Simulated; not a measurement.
# Mg2ZnO3: a relaxation, part 3 of 3

The task: find the equilibrium cell of Mg2ZnO3.

DFT LDA, scalar-relativistic, plane waves, PAW. Earlier steps stand in the parts before.

## 4. The relaxation

input.yaml reads:

```yaml
crystal:
  lattice:
    - [2.9587961137, 0.0, 0.0]
    - [-1.4793980569, 2.5623925991, 0.0]
    - [0.0, 0.0, 7.2124455117]
  atoms:
    - { symbol: Mg, position: [0.3333333333, 0.6666666667, 0.666266726] }
    - { symbol: Mg, position: [0.6666666667, 0.3333333333, 0.333733274] }
    - { symbol: Zn, position: [0.0, 0.0, 0.0] }
    - { symbol: O, position: [0.3333333333, 0.6666666667, 0.1711569406] }
    - { symbol: O, position: [0.6666666667, 0.3333333333, 0.8288430594] }
    - { symbol: O, position: [0.0, 0.0, 0.5] }
basis:
  ecutwfc: 420
kpoints:
  mp_grid: { grid: [12, 12, 4] }
hamiltonian:
  xc: lda
scf:
  occupations: { method: gaussian, width: 0.02 }
output:
  forces: true
  stress: true
  eigenvalues: true
  write_density: true
  write_potential: true
  elf: true
  volumetric_format: npy
relax:
  adjacent_minimum: "off"
  f_tol: 0.005
  max_steps: 80
  cell: { stress_tol: 0.05 }
```

Run with:

```bash
dft run input.yaml --threads 1 --pin off --max-ram 2560MiB --backend cpu --events-out ev --progress --plain --runs-dir out
```

What it wrote, cut to the lines that bear on the results:

```text
Warning: RAYON_NUM_THREADS=1 ignored (pool sized by the plan → 1); use --threads N
[...]
Pseudopotentials: kind: paw
Pseudopotential: Mg, paw, valence charge 10, recommended cutoff 420 eV (normal), Mg.paw
Pseudopotential: Zn, paw, valence charge 12, recommended cutoff 420 eV (normal), Zn.paw
Pseudopotential: O, paw, valence charge 6, recommended cutoff 420 eV (normal), O.paw
Functional definition: SPW92
[...]
Crystal: 6 atoms, lattice volume = 54.682 Å³
[...]
    - [2.95879611370989, 2.8867441806205214e-11, 0.0]
    - [-1.479398056879945, 2.5623925990770013, 0.0]
    - [0.0, 0.0, 7.2124455117]
  atoms:
    - { symbol: Mg, position: [0.3333333333333333, 0.6666666666666666, 0.666266726] }
    - { symbol: Mg, position: [0.6666666666666666, 0.3333333333333333, 0.3337332740000001] }
    - { symbol: Zn, position: [0.0, 0.0, 0.0] }
    - { symbol: O, position: [0.3333333333333333, 0.6666666666666666, 0.1711569406] }
    - { symbol: O, position: [0.6666666666666666, 0.3333333333333333, 0.8288430594] }
    - { symbol: O, position: [0.0, 0.0, 0.5] }
```

Run time: 15 s. Hardware: 1 thread of Arm Neoverse V1, shared host; peak memory 0.38 GiB.

Step by step:

| step | energy from step 1 (eV/cell) | largest force component (eV/Å) | pressure (GPa) | volume (Å³) |
| --- | --- | --- | --- | --- |
| 1 | 0.0000 | 0.0038 | 0.01 | 54.68 |
| 2 | 0.0000 | 0.0038 | 0.01 | 54.68 |

Step 1 is the start. Step 2 repeats the geometry before it on a plane-wave basis chosen anew for that cell, so its energy need not be comparable with the rows above.

|  | before | after | change |
| --- | --- | --- | --- |
| a (Å) | 2.959 | 2.959 | 0.0 % |
| b (Å) | 2.959 | 2.959 | 0.0 % |
| c (Å) | 7.212 | 7.212 | 0.0 % |
| volume (Å³/atom) | 9.11 | 9.11 | 0.0 % |
| shortest distance (Å) | 2.072 | 2.072 | 0.0 % |
| space group (0.01 Å) | P-3m1 | P-3m1 | same |

Forces and stress were held to the start's 12 operations: a distortion of lower symmetry was not tested.

Density in a lattice plane of the grid's cell (edges 2.96 and 7.21 Å, at 0.000 of the third edge), which holds Zn and O.

Ten even steps from '0' (0.08 e/Å³) to '9' (46.34 e/Å³):
```
2100000001
0000000000
0000000000
0000000000
0000000000
0000000000
0000000000
0000000000
1000000000
1100000001
1000000000
0000000000
0000000000
0000000000
0000000000
0000000000
0000000000
0000000000
2100000001
9400000004
```
Columns run along the first of these edges and rows up along the second, over one cell in 10 and 20 even steps from the bottom left corner. Atoms in the plane (fractional): Zn at (0.00, 0.00), O at (0.00, 0.50).

ELF in the same plane.

Ten even steps from ' ' (0.00) to '@' (0.82):
```
    ......::......  
......::==++==::....
......==##%%##==....
  ..::++##%%##++::..
    ..--======--..  
....              ..
**++::          ::++
@@@@%%--      --%%@@
##@@@@##::  ::##@@@@
::##@@%%--..--%%@@##
##@@@@##::  ::##@@@@
@@@@%%--      --%%@@
**++::          ::++
....              ..
    ..--======--..  
  ..::++##%%##++::..
......==##%%##==....
......::==++==::....
    ......::......  
      ..........    
```
Columns run along the first of these edges and rows up along the second, over one cell in 10 and 20 even steps from the bottom left corner. Atoms in the plane (fractional): Zn at (0.00, 0.00), O at (0.00, 0.50).

Both are smooth fields of the valence electrons: close to the nuclei they are not physical.

Outside the cores ELF peaks at 0.83 in the shell around O, 0.6 Å from O.

## 5. A run with other settings

Edit input.yaml of step 4 so:

```diff
@@ -18,16 +18,12 @@
   xc: lda
+  pseudopotentials: { kind: nc }
 scf:
   occupations: { method: gaussian, width: 0.02 }
+  max_iter: 80
 output:
   forces: true
+  eigenvalues: true
   stress: true
-  eigenvalues: true
-  write_density: true
-  write_potential: true
-  elf: true
-  volumetric_format: npy
-relax:
-  adjacent_minimum: "off"
-  f_tol: 0.005
-  max_steps: 80
-  cell: { stress_tol: 0.05 }
+magnetization:
+  spin_polarized: true
+  spin_orbit: true
```

Run with:

```bash
dft run input.yaml --threads 1 --pin off --max-ram 2560MiB --backend cpu --events-out ev --progress --plain --runs-dir out
```

What it wrote:

```text
Error: 2 input errors — fix all and re-run
  1. inconsistent input (magnetization.spin_orbit, magnetization.noncollinear): true requires noncollinear: true — spin–orbit coupling acts on 2-spinor wavefunctions; set both flags
  2. inconsistent input (magnetization.spin_orbit, hamiltonian.pseudopotentials.kind): true requires a fully-relativistic hamiltonian.pseudopotentials.kind (nc_fr or paw_fr), or kind: all_electron without datasets and paw, which then solves Dirac's equation on LAPW. paw_fr resolves this project's PAW files (source: dft) by j as it reads them
```

Run time: 0.02 s. Hardware: 1 thread of Arm Neoverse V1, shared host; peak memory 0.031 GiB.

## 6. Diagnosis

The program refused the input before any cycle. Its message: «2 input errors — fix all and re-run 1. inconsistent input (magnetization.spin_orbit, magnetization.noncollinear): true requires noncollinear: true — spin–orbit coupling acts on 2-spinor wavefunctions; set both flags»

The suspect setting: magnetization.spin_orbit is true. Spin-orbit coupling needs two-component spinors and fully relativistic potentials, and the input doesn't provide both.

Fix: delete magnetization.spin_orbit (the default then holds).

## 7. What came out

What follows sums up all 3 parts. Changes of volume or cell count from the first structure of part 1.

```
                                                                                        quantity                                                                       value
                                                                                    relaxed cell  a = 2.959 Å, b = 2.959 Å, c = 7.212 Å, α = 90.00°, β = 90.00°, γ = 120.00°
                                                                            space group (0.01 Å)                                                             P-3m1 (No. 164)
                                                                                          volume                                                                9.11 Å³/atom
                         formation energy (elements from runs with the same settings, not shown)                                                               -2.56 eV/atom
                                                                                 gap on the mesh                                                                     3.37 eV
step 5, run with pseudopotentials.kind nc, spin_polarized true, spin_orbit true (against step 4)                                                                     refused
```

Relaxation lowered the volume by 7.3 %.

These are semilocal Kohn-Sham gaps, which aren't the measured quantity. Such gaps usually fall short of the measured ones.
